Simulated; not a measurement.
# MnCo: competing magnetic orders, part 2 of 4

Aim: compare arrangements of the moments in a cell of MnCo: parallel, none, and patterns of up and down. The runs shown use PAW and LAPW. Its runs: parallel moments (PAW and LAPW); no spin polarisation (PAW); moments start +- (PAW and LAPW).

DFT PBE; a Materials Project cell. Earlier steps stand in the parts before.

## (3) Parallel moments, LAPW

File input.yaml:

```yaml
crystal:
  lattice:
    - [2.8536, 0.0, 0.0]
    - [0.0, 2.8536, 0.0]
    - [0.0, 0.0, 2.8536]
  atoms:
    - { symbol: Mn, position: [0.0, 0.0, 0.0], spin: 4.0 }
    - { symbol: Co, position: [0.5, 0.5, 0.5], spin: 2.0 }
magnetization:
  spin_polarized: true
kpoints:
  mp_grid: { grid: [13, 13, 13] }
scf:
  occupations: { method: fermi_dirac, width: 0.1 }
  lower_state_search: "off"
hamiltonian:
  xc: pbe
  pseudopotentials: { kind: all_electron, lapw: { basis_error: 0.001 } }
output:
  forces: true
  stress: true
  eigenvalues: true
  populations: true
```

Started as:

```
> dft run input.yaml --threads 1 --pin off --max-ram 3072MiB --backend cpu --events-out ev --progress --plain --runs-dir out
```

Standard output:

```text
Mn: projections on atomic orbitals take those of the free atom 1s2 2s2 2p6 3s2 3p6 3d5 4s2, of charge +0.00 (hamiltonian.pseudopotentials.projection_atoms)
Co: projections on atomic orbitals take those of the free atom 1s2 2s2 2p6 3s2 3p6 3d7 4s2, of charge +0.00 (hamiltonian.pseudopotentials.projection_atoms)
LAPW: plane waves up to 9.023 Å⁻¹, error target 1.0e-3 eV per atom; small_component_spin mean_spin; Mn in spheres of 1.230 Å, 15 of its electrons in bands, Dirac shells []; Co in spheres of 1.241 Å, 17 of its electrons in bands, Dirac shells []
Engine: dft
Pseudopotentials: kind: all_electron
Pseudopotential: Mn, LAPW, valence charge 15, Koelling and Harmon's equation, gaussian nucleus
Pseudopotential: Co, LAPW, valence charge 17, Koelling and Harmon's equation, gaussian nucleus
Functional definition: PBE
  parameter kappa = 0.804
  parameter beta = 0.06672455060314922
  exchange = pbe_x(kappa = kappa, mu = beta*pi^2/3)
  correlation = pbe_c(beta = beta)
Crystal: 2 atoms, lattice volume = 23.237 Å³
Basis set: ecut = 310.17505039439806 eV, 257 PW (Γ), exchange–correlation at level 2
Bands: 23, of which v1, the nominal top of the filled ones, is band 16 counted from 1 (15 counted from 0)
Symmetry: 48 space group operations
Space group: Pm-3m (ITA 221), of the structure as read, at distance tolerance 2.9e-5 Å
Magnetic group: BNS 221.92 (UNI 1594), of the structure as read, at distance tolerance 2.9e-5 Å
k-points: 84 of 2197
Non-local potential: Mn, projectors of the file, none
Non-local potential: Co, projectors of the file, none
Initial density: superposition of atomic densities (chi_scale 0.1, normalization cell)
Starting moments: Σ|m| = 6 μB on 2 of 2 sites
Initial wavefunctions: plane waves of lowest kinetic energy (no species holds an atomic orbital)
Functional: x = pbe(κ = 0.804, μ = 0.2195149727645171), c = pbe(β = 0.06672455060314922)
iter 1 solved again at ethr=2.74e-3 eV; its pass at ethr=1.00e-1 eV (dr2=8.78e-1 eV) is discarded
SCF iter   1: F=—  HF=-69445.545213 eV  |F-HF|=—  |Δ(HF+E_count)|=         —  Δρ=5.06e-2 (↑5.06e-2 ↓4.79e-2)  dr2=8.78e-1  dr2_m=3.82e-1  M=4.174 μB ∫|m|=4.229 μB  β_m=0.30  ethr=2.74e-3  ⟨swp⟩=2.0  Hψ=26938  notcnv=0
preconditioner: auto → none  [metal: Δε(μ)=0.015 eV  Ē_g=8.997 eV  σ=0.100 eV  W_gap=0.04  n_scr=6 (ndim 8)  ℏωp=30.8 eV  f_vac=0.000  D(μ)=2.54/eV (n_scr^D=32)  sad-step TF]
SCF iter   2: F=—  HF=-69446.837785 eV  |F-HF|=—  |Δ(HF+E_count)|=    1.29e0  Δρ=9.45e-2 (↑3.98e-2 ↓9.45e-2)  dr2=5.53e0  dr2_m=2.76e-1  M=4.508 μB ∫|m|=4.602 μB  β_m=0.30  ethr=2.74e-3  ⟨swp⟩=2.0  Hψ=11593  notcnv=0
iter 3 solved again at ethr=2.51e-4 eV; its pass at ethr=2.74e-3 eV (dr2=8.04e-2 eV) is discarded
SCF iter   3: F=—  HF=-69445.624657 eV  |F-HF|=—  |Δ(HF+E_count)|=    1.21e0  Δρ=2.48e-2 (↑2.27e-2 ↓2.48e-2)  dr2=8.04e-2  dr2_m=1.08e-1  M=4.204 μB ∫|m|=4.302 μB  β_m=0.30  ethr=2.51e-4  ⟨swp⟩=2.0  Hψ=19038  notcnv=0
SCF iter   4: F=—  HF=-69445.682635 eV  |F-HF|=—  |Δ(HF+E_count)|=   5.80e-2  Δρ=1.68e-2 (↑1.68e-2 ↓1.65e-2)  dr2=3.17e-3  dr2_m=5.81e-2  M=4.159 μB ∫|m|=4.276 μB  β_m=0.30  ethr=2.51e-4  ⟨swp⟩=2.0  Hψ=10493  notcnv=0
SCF iter   5: F=—  HF=-69445.725722 eV  |F-HF|=—  |Δ(HF+E_count)|=   4.31e-2  Δρ=1.24e-2 (↑1.24e-2 ↓1.23e-2)  dr2=3.86e-3  dr2_m=3.19e-2  M=4.128 μB ∫|m|=4.258 μB  β_m=0.30  ethr=9.89e-6  ⟨swp⟩=2.3  Hψ=10549  notcnv=0
SCF iter   6: F=—  HF=-69445.751436 eV  |F-HF|=—  |Δ(HF+E_count)|=         —  Δρ=9.81e-3 (↑9.81e-3 ↓9.62e-3)  dr2=1.47e-4  dr2_m=2.01e-2  M=4.082 μB ∫|m|=4.220 μB  β_m=0.30  ethr=9.89e-6  ⟨swp⟩=2.0  Hψ=10495  notcnv=0
the basis was enlarged: its passes take 1.2 MiB over the memory plan, 2 of 2 planned eigensolver slots
SCF iter   7: F=—  HF=-69445.766982 eV  |F-HF|=—  |Δ(HF+E_count)|=   1.55e-2  Δρ=7.25e-3 (↑7.18e-3 ↓7.25e-3)  dr2=3.70e-4  dr2_m=1.10e-2  M=4.067 μB ∫|m|=4.209 μB  β_m=0.30  ethr=4.60e-7  ⟨swp⟩=3.0  Hψ=11405  notcnv=0
Mixer restart at iter 7: flushing history
spin-set hold released at iteration 7 (site moments contracting): the magnetisation degrees of freedom join the quasi-Newton model from the next iteration; the mixer history was flushed
SCF iter   8: F=—  HF=-69445.777298 eV  |F-HF|=—  |Δ(HF+E_count)|=   1.03e-2  Δρ=5.65e-3 (↑5.65e-3 ↓5.34e-3)  dr2=5.87e-3  dr2_m=5.57e-3  M=4.060 μB ∫|m|=4.209 μB  β_m=0.57  ethr=4.60e-7  ⟨swp⟩=3.0  Hψ=11446  notcnv=0
SCF iter   9: F=—  HF=-69445.904023 eV  |F-HF|=—  |Δ(HF+E_count)|=   1.27e-1  Δρ=2.35e-2 (↑1.39e-2 ↓2.35e-2)  dr2=4.82e-1  dr2_m=7.74e-3  M=4.026 μB ∫|m|=4.151 μB  β_m=0.19  ethr=4.60e-7  ⟨swp⟩=3.3  Hψ=12441  notcnv=0  recentre
SCF iter  10: F=—  HF=-69445.784777 eV  |F-HF|=—  |Δ(HF+E_count)|=   1.19e-1  Δρ=2.75e-3 (↑2.75e-3 ↓2.71e-3)  dr2=1.31e-5  dr2_m=1.58e-3  M=4.042 μB ∫|m|=4.194 μB  β_m=0.31  ethr=4.60e-7  ⟨swp⟩=3.3  Hψ=12295  notcnv=0
SCF iter  11: F=—  HF=-69445.788639 eV  |F-HF|=—  |Δ(HF+E_count)|=   3.86e-3  Δρ=5.55e-4 (↑3.34e-4 ↓5.55e-4)  dr2=2.79e-5  dr2_m=4.01e-5  M=4.029 μB ∫|m|=4.186 μB  β_m=0.65  ethr=4.10e-8  ⟨swp⟩=3.3  Hψ=12152  notcnv=0
SCF iter  12: F=—  HF=-69445.788820 eV  |F-HF|=—  |Δ(HF+E_count)|=   1.81e-4  Δρ=7.65e-4 (↑1.97e-4 ↓7.65e-4)  dr2=3.08e-4  dr2_m=2.00e-5  M=4.029 μB ∫|m|=4.185 μB  β_m=0.83  ethr=4.10e-8  ⟨swp⟩=2.4  Hψ=10632  notcnv=0
SCF iter  13: F=—  HF=-69445.788831 eV  |F-HF|=—  |Δ(HF+E_count)|=   1.07e-5  Δρ=4.56e-4 (↑9.60e-5 ↓4.56e-4)  dr2=9.87e-5  dr2_m=7.59e-6  M=4.031 μB ∫|m|=4.187 μB  β_m=0.83  ethr=4.10e-8  ⟨swp⟩=2.9  Hψ=11356  notcnv=0
SCF iter  14: F=—  HF=-69445.788794 eV  |F-HF|=—  |Δ(HF+E_count)|=   3.74e-5  Δρ=1.22e-4 (↑7.68e-5 ↓1.22e-4)  dr2=1.33e-5  dr2_m=2.48e-7  M=4.030 μB ∫|m|=4.187 μB  β_m=0.92  ethr=4.10e-8  ⟨swp⟩=2.0  Hψ=10526  notcnv=0
SCF iter  15: F=—  HF=-69445.788795 eV  |F-HF|=—  |Δ(HF+E_count)|=   1.01e-6  Δρ=9.25e-6 (↑9.25e-6 ↓4.20e-6)  dr2=5.08e-8  dr2_m=2.83e-9  M=4.030 μB ∫|m|=4.187 μB  β_m=0.86  ethr=4.10e-8  ⟨swp⟩=2.0  Hψ=10523  notcnv=0
SCF iter  16: F=—  HF=-69445.788795 eV  |F-HF|=—  |Δ(HF+E_count)|=   4.43e-8  Δρ=7.11e-6 (↑3.83e-6 ↓7.11e-6)  dr2=3.88e-8  dr2_m=1.09e-9  M=4.030 μB ∫|m|=4.187 μB  β_m=0.89  ethr=1.59e-10  ⟨swp⟩=2.0  Hψ=10523  notcnv=0
SCF iter  17: F=-69445.788795 eV  HF=-69445.788795 eV  |F-HF|=5.17e-9  |Δ(HF+E_count)|=   8.66e-9  Δρ=1.19e-6 (↑8.10e-7 ↓1.19e-6)  dr2=1.24e-9  dr2_m=3.06e-11  M=4.030 μB ∫|m|=4.187 μB  ethr=1.21e-10  ⟨swp⟩=2.0  Hψ=10523  notcnv=0
SCF 1 converged in 17 iterations: F = -69445.788795 eV  dr2 = 1.24e-9
SCF converged after 17 iterations
Magnetization: 4.0303 μB (18.0151 up, 13.9849 down)
Absolute magnetization: 4.1866 μB (∫|ρ↑−ρ↓|)
Spin contamination: 0.0936 ħ² per cell (⟨S²⟩ above its minimum at these occupations)
Per-site moments (μB) at R_I (Å): [(2.8151364048440826, 1.2300578429919573), (1.2501783828914057, 1.241232212422225)]
Free energy (F): -69445.788795 eV
Harris-Foulkes:  -69445.788795 eV  (|F-HF|=5.17e-9)
Internal energy: -69445.731839 eV  (E = F + TS)
E sigma→0 (E₀):  -69445.760317 eV
Entropy (-TS):   -0.056955 eV (-28.478 meV/atom)
Fermi energy:    18.299391 eV
--- Per-component energies (eV) ---
  E_band       = -433.326800
  E_kinetic    = 70410.115994
  E_xc         = -3049.012749
  E_electrostatic = -136806.835085  (all electrons and nuclei)
  E_smearing   = -0.056955  (= −TS)
  E_closure    = 0.000000  (closes the sum)
  E_atoms      = -69428.025583  (free atoms, spherical and without spin; not in F)
  Σ components = -69445.788795   (vs F -69445.788795, Δ=0.00e0)
  Basis errors (estimates in eV, not in F): energy 2.9e-4 per atom: plane waves 2.3e-4 (1.2e-4 summed), levels above the bands 1.3e-42, relativity 1.6e-8, radial functions 6.1e-5, core shells 2.5e-8; eigenvalues (radial functions only) 1.7e-6; not estimated: angular momenta, meshes, grids; target (lapw.basis_error) 1.0e-3; muffin-tin radii Mn 1.230 Å, Co 1.241 Å
--- Forces (eV/Å), atoms counted from 1 ---
  atom   1  Mn    -0.00000000     0.00000000     0.00000000
  atom   2  Co     0.00000000     0.00000000     0.00000000
  max |Σ_I F_I| component: 1.55e-30 eV/Å
--- Stress (GPa, compression-positive) ---
       -0.053896       0.000000       0.000000
        0.000000      -0.053896       0.000000
        0.000000       0.000000      -0.053896
  P = ⅓ Tr σ = -0.0539 GPa (-0.539 kbar)
--- Band table (eV; the first three rows and the last of 168) ---
  k-point 0 ↑: bands = ["-77.3440", "-62.1028", "-40.5937", "-40.5937", "-40.5937", "-30.7866", "-30.7866", "-30.7866", "9.7566", "13.4949", "13.4949", "16.1246", "16.1246", "16.1246", "17.2335", "17.2335", "18.5609", "18.5609", "18.5609", "27.8014", "27.8014", "27.8014", "33.5940"]
  k-point 1 ↑: bands = ["-77.3438", "-62.1024", "-40.5957", "-40.5934", "-40.5934", "-30.7923", "-30.7863", "-30.7863", "9.8780", "13.5467", "13.5475", "16.1230", "16.1230", "16.1574", "17.1790", "17.2552", "18.4535", "18.4535", "18.5247", "26.9797", "28.0365", "28.0365", "33.6224"]
  k-point 2 ↑: bands = ["-77.3433", "-62.1011", "-40.6014", "-40.5927", "-40.5927", "-30.8081", "-30.7855", "-30.7855", "10.2357", "13.6914", "13.6995", "16.1227", "16.1227", "16.2541", "17.0185", "17.3177", "18.1675", "18.1675", "18.4186", "25.2596", "28.7041", "28.7041", "33.7101"]
  k-point 83 ↓: bands = ["-75.7608", "-58.9512", "-39.0958", "-39.0957", "-39.0957", "-27.8149", "-27.8149", "-27.8147", "15.9078", "15.9637", "15.9637", "16.6242", "16.6782", "16.6782", "19.2085", "19.2085", "21.1075", "21.1075", "26.0346", "26.9131", "26.9131", "27.8547", "28.4491"]
--- Löwdin populations: 2 sites ---
  site symbol       q [e]    m [muB]
     0     Mn     24.7524     2.9316
     1     Co     26.8141     1.2049
  spilling = 0.008336 (of n_electrons = 52.000000)
```

It took 48 s on 1 thread of Intel Xeon Platinum 8488C (Sapphire Rapids), shared host; peak memory 0.57 GiB.

In short: total moment 4.03 μB; site moments Mn1 2.82, Co2 1.25 μB; pressure -0.05 GPa; no gap.

## (4) No spin polarisation, PAW

File input.yaml:

```yaml
crystal:
  lattice:
    - [2.8536, 0.0, 0.0]
    - [0.0, 2.8536, 0.0]
    - [0.0, 0.0, 2.8536]
  atoms:
    - { symbol: Mn, position: [0.0, 0.0, 0.0] }
    - { symbol: Co, position: [0.5, 0.5, 0.5] }
kpoints:
  mp_grid: { grid: [13, 13, 13] }
scf:
  occupations: { method: fermi_dirac, width: 0.1 }
  lower_state_search: "off"
hamiltonian:
  xc: pbe
  pseudopotentials: { kind: paw }
output:
  forces: true
  stress: true
  eigenvalues: true
```

Started as:

```
> dft run input.yaml --threads 1 --pin off --max-ram 3072MiB --backend cpu --events-out ev --progress --plain --runs-dir out
```

Standard output (excerpt; [...] marks lines left out):

```text
[...]
[... 4 set-up lines as earlier in the session ...]
[...]
Crystal: 2 atoms, lattice volume = 23.237 Å³
Basis set: ecut = 420 eV, 461 PW (Γ), exchange–correlation on 40×40×40 points (8 copies of the dense FFT grid, shifted against one another)
[...]
--- Stress (GPa, compression-positive) ---
      -16.232288       0.000000       0.000000
        0.000000     -16.232288       0.000000
        0.000000       0.000000     -16.232288
  P = ⅓ Tr σ = -16.2323 GPa (-162.323 kbar)
--- Band table (eV; the first three rows and the last of 84) ---
  k-point 0: bands = ["-77.0310", "-61.3302", "-40.2925", "-40.2925", "-40.2925", "-30.0246", "-30.0246", "-30.0246", "9.5262", "13.8888", "13.8888", "16.3222", "16.3222", "16.3222", "17.9526", "17.9526", "18.9936", "18.9936", "18.9936", "27.5948"]
[...]
```

It took 1.8 s on 1 thread of Intel Xeon Platinum 8488C (Sapphire Rapids), shared host; peak memory 0.36 GiB.

Result: pressure -16.23 GPa; no gap.

(Continued in part 3 of 4.)
